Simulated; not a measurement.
# C8H8O: single points with varied inputs, part 2 of 2

Gaussian basis; the settings change from run to run. The steps go on from the part before.

## Step 8: BHLYP/def2-mTZVPP

Options: finite nuclei, a point charge of 1.00 e beside it, D3(BJ) dispersion.

The input, in.yaml:

```yaml
crystal:
  periodic: [false, false, false]
  atoms:
    - {symbol: C, position_ang: [2.422991, -0.679555, -0.991280]}
    - {symbol: C, position_ang: [1.604527, -0.759311, 0.269991]}
    - {symbol: O, position_ang: [2.051870, -1.278011, 1.267625]}
    - {symbol: C, position_ang: [0.228340, -0.183066, 0.263412]}
    - {symbol: C, position_ang: [-0.324449, 0.417154, -0.865051]}
    - {symbol: C, position_ang: [-1.607934, 0.938500, -0.823590]}
    - {symbol: C, position_ang: [-2.347760, 0.863881, 0.346678]}
    - {symbol: C, position_ang: [-1.803234, 0.266848, 1.477001]}
    - {symbol: C, position_ang: [-0.523331, -0.253237, 1.434951]}
    - {symbol: H, position_ang: [2.563040, 0.360416, -1.297372]}
    - {symbol: H, position_ang: [1.920544, -1.195856, -1.813455]}
    - {symbol: H, position_ang: [3.392096, -1.139674, -0.811015]}
    - {symbol: H, position_ang: [0.245116, 0.480723, -1.784284]}
    - {symbol: H, position_ang: [-2.031563, 1.403842, -1.705964]}
    - {symbol: H, position_ang: [-3.351666, 1.271871, 0.379171]}
    - {symbol: H, position_ang: [-2.382030, 0.208953, 2.391591]}
    - {symbol: H, position_ang: [-0.075558, -0.723881, 2.301893]}
basis:
  gaussian: {orbitals: def2-mTZVPP, nuclear_model: gaussian, point_charges: [{charge: 1.00, position_ang: [6.330, 0.185, -0.715]}]}
hamiltonian: {xc: {name: BHLYP}, dispersion: d3bj}
output: {forces: true}
```

The run is started by

```sh
> dft run in.yaml --threads 2 --pin off --events-out ev --progress --plain --max-ram 32768MiB --backend cpu
```

The log of the run:

```text
Functional definition: BHLYP
  name "BHLYP"
  cite "Becke, J. Chem. Phys. 98, 1372 (1993) doi:10.1063/1.464304"
  cite "Becke, Phys. Rev. A 38, 3098 (1988) doi:10.1103/PhysRevA.38.3098"
  cite "Lee, Yang & Parr, Phys. Rev. B 37, 785 (1988) doi:10.1103/PhysRevB.37.785"
  parameter a = 0.5
  exchange = (1 - a)*b88_x + a*exact_x
  correlation = lyp_c
2003 factors; integrals over basis functions are off by at most 1.2e-3 eV
mean field evaluation 1: about -10461.8965 eV, gradient 6.4e1 eV
mean field evaluation 2: about -10463.8726 eV, gradient 6.0e1 eV
mean field evaluation 4: about -10470.7040 eV, gradient 4.1e0 eV
mean field evaluation 8: about -10470.7382 eV, gradient 3.4e-1 eV
mean field evaluation 16: about -10470.7386 eV, gradient 1.2e-4 eV
mean field -10470.73855898 eV, -384.7925447210 hartree, gradient 2.3e-5 eV, S^2 0.000000; 0 other end points of the search recorded, 0 dependent functions left out
the calculation of the forces begins
reference -10470.73876444 eV, -384.7925522713 hartree; 32, 32 occupied and 184, 184 virtual orbitals, 2003 factors
Total energy: -10471.36827330 eV, -384.8156862954 hartree
Atom 0 at     2.422991    -0.679555    -0.991280 Å, force     0.152436     0.136952    -0.319346 eV/Å
Atom 1 at     1.604527    -0.759311     0.269991 Å, force    -0.405973    -0.093710     0.775551 eV/Å
Atom 2 at     2.051870    -1.278011     1.267625 Å, force     0.092341     0.314312    -0.718288 eV/Å
Atom 3 at     0.228340    -0.183066     0.263412 Å, force     0.029451    -0.005370    -0.062315 eV/Å
Atom 4 at    -0.324449     0.417154    -0.865051 Å, force     0.029825     0.020248    -0.054126 eV/Å
Atom 5 at    -1.607934     0.938500    -0.823590 Å, force     0.028154     0.024072    -0.076641 eV/Å
Atom 6 at    -2.347760     0.863881     0.346678 Å, force     0.002692    -0.002647     0.007060 eV/Å
Atom 7 at    -1.803234     0.266848     1.477001 Å, force    -0.001192    -0.007452     0.048394 eV/Å
Atom 8 at    -0.523331    -0.253237     1.434951 Å, force     0.070144    -0.061709     0.100307 eV/Å
Atom 9 at     2.563040     0.360416    -1.297372 Å, force    -0.127775    -0.188375     0.056395 eV/Å
Atom 10 at     1.920544    -1.195856    -1.813455 Å, force     0.207712     0.113272     0.217638 eV/Å
Atom 11 at     3.392096    -1.139674    -0.811015 Å, force    -0.204160    -0.096426    -0.003068 eV/Å
Atom 12 at     0.245116     0.480723    -1.784284 Å, force    -0.221657    -0.000472     0.227184 eV/Å
Atom 13 at    -2.031563     1.403842    -1.705964 Å, force     0.126771    -0.146098     0.265970 eV/Å
Atom 14 at    -3.351666     1.271871     0.379171 Å, force     0.304796    -0.127268    -0.011582 eV/Å
Atom 15 at    -2.382030     0.208953     2.391591 Å, force     0.181207     0.011260    -0.279799 eV/Å
Atom 16 at    -0.075558    -0.723881     2.301893 Å, force    -0.195824     0.149863    -0.242559 eV/Å
Dipole moment:    -0.786419     0.346958    -0.418964 e Å
```

Wall time 11 s (2 threads of AMD EPYC 7R13, shared host).

Largest force 0.880 eV/Å, dipole 4.59 D.

## Step 9: wB97X/def2-TZVPD

in.yaml, as its differences from that of step 8:

```diff
@@ -21,4 +21,4 @@
 basis:
-  gaussian: {orbitals: def2-mTZVPP, nuclear_model: gaussian, point_charges: [{charge: 1.00, position_ang: [6.330, 0.185, -0.715]}]}
-hamiltonian: {xc: {name: BHLYP}, dispersion: d3bj}
+  gaussian: {orbitals: def2-TZVPD}
+hamiltonian: {xc: {name: wB97X}}
 output: {forces: true}
```

The run is started by

```sh
> dft run in.yaml --threads 2 --pin off --events-out ev --progress --plain --max-ram 32768MiB --backend cuda --devices 0, --max-vram 18GiB
```

The log of the run:

```text
Functional definition: wB97X
  name "wB97X"
  cite "Chai & Head-Gordon, J. Chem. Phys. 128, 084106 (2008) doi:10.1063/1.2834918"
  cite "Becke, J. Chem. Phys. 107, 8554 (1997) doi:10.1063/1.475007"
  parameter omega = 0.3/bohr
  parameter cx = 0.157706
  parameter cx1 = 0.726479
  parameter cx2 = 1.04760
  parameter cx3 = -5.70635
  parameter cx4 = 13.2794
  parameter css1 = -4.33879
  parameter css2 = 18.2308
  parameter css3 = -31.7430
  parameter css4 = 17.2901
  parameter cos1 = 2.37031
  parameter cos2 = -11.3995
  parameter cos3 = 6.58405
  parameter cos4 = -3.78132
  # The coefficients of nought are those of the uniform gas.
  exchange = spin_sum(e_x_unif_sr(omega)*poly(b97_u_x, 1 - cx, cx1, cx2, cx3, cx4)) + cx*exact_x_sr(omega)
      + exact_x_lr(omega)
  correlation = spin_sum(e_c_pw_same_spin*poly(b97_u_same, 1, css1, css2, css3, css4))
      + integral(e_c_pw_opposite_spin*poly(b97_u_opposite, 1, cos1, cos2, cos3, cos4))
1984 factors; their error is unknown
687 factors; integrals over basis functions are off by at most 1.8e-5 eV
mean field evaluation 1: about -10467.1622 eV, gradient 6.0e1 eV
mean field evaluation 2: about -10469.1739 eV, gradient 5.7e1 eV
mean field evaluation 4: about -10474.5265 eV, gradient 3.3e0 eV
mean field evaluation 8: about -10474.5547 eV, gradient 8.0e-2 eV
mean field evaluation 16: about -10474.5125 eV, gradient 1.2e-2 eV
mean field -10474.51254432 eV, -384.9312361241 hartree, gradient 8.5e-5 eV, S^2 0.000000; 0 other end points of the search recorded, 0 dependent functions left out
the calculation of the forces begins
reference -10474.51249412 eV, -384.9312342793 hartree; 32, 32 occupied and 376, 376 virtual orbitals, 1984 factors
Total energy: -10474.51249412 eV, -384.9312342793 hartree
Atom 0 at     2.422991    -0.679555    -0.991280 Å, force     0.096003    -0.002346    -0.115279 eV/Å
Atom 1 at     1.604527    -0.759311     0.269991 Å, force     0.152256    -0.080785     0.059957 eV/Å
Atom 2 at     2.051870    -1.278011     1.267625 Å, force    -0.002396     0.010203    -0.030054 eV/Å
Atom 3 at     0.228340    -0.183066     0.263412 Å, force    -0.239227     0.088787     0.031071 eV/Å
Atom 4 at    -0.324449     0.417154    -0.865051 Å, force     0.042146    -0.027008     0.026960 eV/Å
Atom 5 at    -1.607934     0.938500    -0.823590 Å, force    -0.044079     0.018673    -0.000140 eV/Å
Atom 6 at    -2.347760     0.863881     0.346678 Å, force     0.001209     0.000430    -0.002833 eV/Å
Atom 7 at    -1.803234     0.266848     1.477001 Å, force    -0.045098     0.015059     0.012174 eV/Å
Atom 8 at    -0.523331    -0.253237     1.434951 Å, force     0.044969    -0.011028    -0.025536 eV/Å
Atom 9 at     2.563040     0.360416    -1.297372 Å, force    -0.003788    -0.028917     0.021877 eV/Å
Atom 10 at     1.920544    -1.195856    -1.813455 Å, force     0.009910     0.007917     0.036729 eV/Å
Atom 11 at     3.392096    -1.139674    -0.811015 Å, force    -0.017097     0.009464    -0.008464 eV/Å
Atom 12 at     0.245116     0.480723    -1.784284 Å, force    -0.004068     0.003312    -0.005116 eV/Å
Atom 13 at    -2.031563     1.403842    -1.705964 Å, force     0.006871    -0.006265     0.011161 eV/Å
Atom 14 at    -3.351666     1.271871     0.379171 Å, force     0.012425    -0.005297    -0.000006 eV/Å
Atom 15 at    -2.382030     0.208953     2.391591 Å, force     0.008287     0.000670    -0.012999 eV/Å
Atom 16 at    -0.075558    -0.723881     2.301893 Å, force    -0.018324     0.007129     0.000498 eV/Å
Dipole moment:    -0.340572     0.297910    -0.467371 e Å
```

Wall time 11 s (1 × H100 (card shared with other runs) with 2 threads of AMD EPYC 7R13, shared host); peak host memory 1.1 GiB.

Largest force 0.257 eV/Å, dipole 3.12 D.

## Step 10: r2SCANh/aug-cc-pVTZ

Options: atoms shaken by 0.08 Å.

The input, in.yaml:

```yaml
crystal:
  periodic: [false, false, false]
  atoms:
    - {symbol: C, position_ang: [2.439369, -0.647316, -0.877280]}
    - {symbol: C, position_ang: [1.706075, -0.775661, 0.303166]}
    - {symbol: O, position_ang: [2.142623, -1.206746, 1.347446]}
    - {symbol: C, position_ang: [0.276302, -0.175627, 0.275125]}
    - {symbol: C, position_ang: [-0.253642, 0.443844, -0.943899]}
    - {symbol: C, position_ang: [-1.565888, 0.822278, -0.888716]}
    - {symbol: C, position_ang: [-2.347949, 0.927860, 0.472957]}
    - {symbol: C, position_ang: [-1.840574, 0.320277, 1.524542]}
    - {symbol: C, position_ang: [-0.360672, -0.293115, 1.380616]}
    - {symbol: H, position_ang: [2.559208, 0.426915, -1.172833]}
    - {symbol: H, position_ang: [1.912751, -1.082649, -1.797844]}
    - {symbol: H, position_ang: [3.303878, -1.044871, -0.731915]}
    - {symbol: H, position_ang: [0.364811, 0.280641, -1.707153]}
    - {symbol: H, position_ang: [-2.067636, 1.362200, -1.643971]}
    - {symbol: H, position_ang: [-3.321637, 1.318941, 0.560178]}
    - {symbol: H, position_ang: [-2.487278, 0.179060, 2.418654]}
    - {symbol: H, position_ang: [-0.117034, -0.731371, 2.302335]}
basis:
  gaussian: {orbitals: aug-cc-pVTZ}
hamiltonian: {xc: {name: r2SCANh}}
```

Same command.

The log of the run:

```text
Functional definition: r2SCANh
  name "r2SCANh"
  cite "Bursch, Neugebauer, Ehlert & Grimme, J. Chem. Phys. 156, 134105 (2022) doi:10.1063/5.0086040"
  cite "Furness, Kaplan, Ning, Perdew & Sun, J. Phys. Chem. Lett. 11, 8208 (2020) doi:10.1021/acs.jpclett.0c02405"
  cite "Furness, Kaplan, Ning, Perdew & Sun, J. Phys. Chem. Lett. 11, 9248 (2020) doi:10.1021/acs.jpclett.0c03077"
  parent r2scan
  parameter a = 0.1
  parameter k0 = 0.174
  parameter k1 = 0.065
  parameter a1 = 4.9479
  exchange = (1 - a)*r2scan_x(k0 = k0, k1 = k1, a1 = a1) + a*exact_x
  correlation = r2scan_c
2307 factors; their error is unknown
mean field evaluation 1: about -10452.0014 eV, gradient 8.4e1 eV
mean field evaluation 2: about -10446.9224 eV, gradient 9.5e1 eV
mean field evaluation 4: about -10467.8528 eV, gradient 9.5e0 eV
mean field evaluation 8: about -10468.0552 eV, gradient 5.6e-1 eV
mean field evaluation 16: about -10468.0043 eV, gradient 1.2e-3 eV
mean field -10468.00432273 eV, -384.6920633922 hartree, gradient 2.6e-5 eV, S^2 0.000000; 0 other end points of the search recorded, 0 dependent functions left out
reference -10468.00434879 eV, -384.6920643500 hartree; 32, 32 occupied and 566, 566 virtual orbitals, 2307 factors
Total energy: -10468.00434879 eV, -384.6920643500 hartree
```

Run time: 11 s. Hardware: 1 × H100 (card shared with other runs) with 2 threads of AMD EPYC 7R13, shared host; peak host memory 1.1 GiB.

## Step 11: All runs side by side

| level | charge | multiplicity | geometry | functions | energy (eV) | time |
| --- | --- | --- | --- | --- | --- | --- |
| revPBE0/6-31G | 0 | 1 | relaxed | 97 | -10466.236 | 4.7 s |
| revPBE/cc-pVDZ | 0 | 1 | relaxed | 166 | -10471.246 | 3.1 s |
| B97/x2c-TZVPPall | 0 | 3 | relaxed | 391 | -10475.213 | 17 s |
| r2SCAN0/def2-TZVPP | 1 | 2 | relaxed | 391 | -10461.009 | 22 s |
| PBEsol/cc-pVTZ | 0 | 1 | relaxed | 382 | -10421.283 | 9.5 s |
| B3LYP5/aug-cc-pVTZ | -1 | 2 | relaxed | 598 | -10470.996 | 48 s |
| BHLYP/def2-mTZVPP | 0 | 1 | relaxed, point charge | 216 | -10471.368 | 11 s |
| wB97X/def2-TZVPD | 0 | 1 | relaxed | 408 | -10474.512 | 11 s |
| r2SCANh/aug-cc-pVTZ | 0 | 1 | shaken | 598 | -10468.004 | 11 s |

## Step 12: Results

What follows sums up all 2 parts.

| quantity | value |
| --- | --- |
| runs | 9 |
| quickest | revPBE/cc-pVDZ, 3.1 s |
| slowest | B3LYP5/aug-cc-pVTZ, 48 s |
| spread of total energies, same state and geometry | 53.2 eV |
| dipole, same state and geometry | 2.94 to 3.21 D |

What this shows: B3LYP5/aug-cc-pVTZ took 15 times as long as revPBE/cc-pVDZ. The jobs differ in tasks and options as well as level. Total energies at one charge and spin differ by 53 eV between levels, so only differences within one level mean anything. At the PBE0-D4/def2-TZVP geometry and in the same state, the sound runs without point charges leave forces up to 2.92 eV/Å (revPBE0/6-31G). At that geometry and state the dipole changes by 9 % between the lowest and highest value.
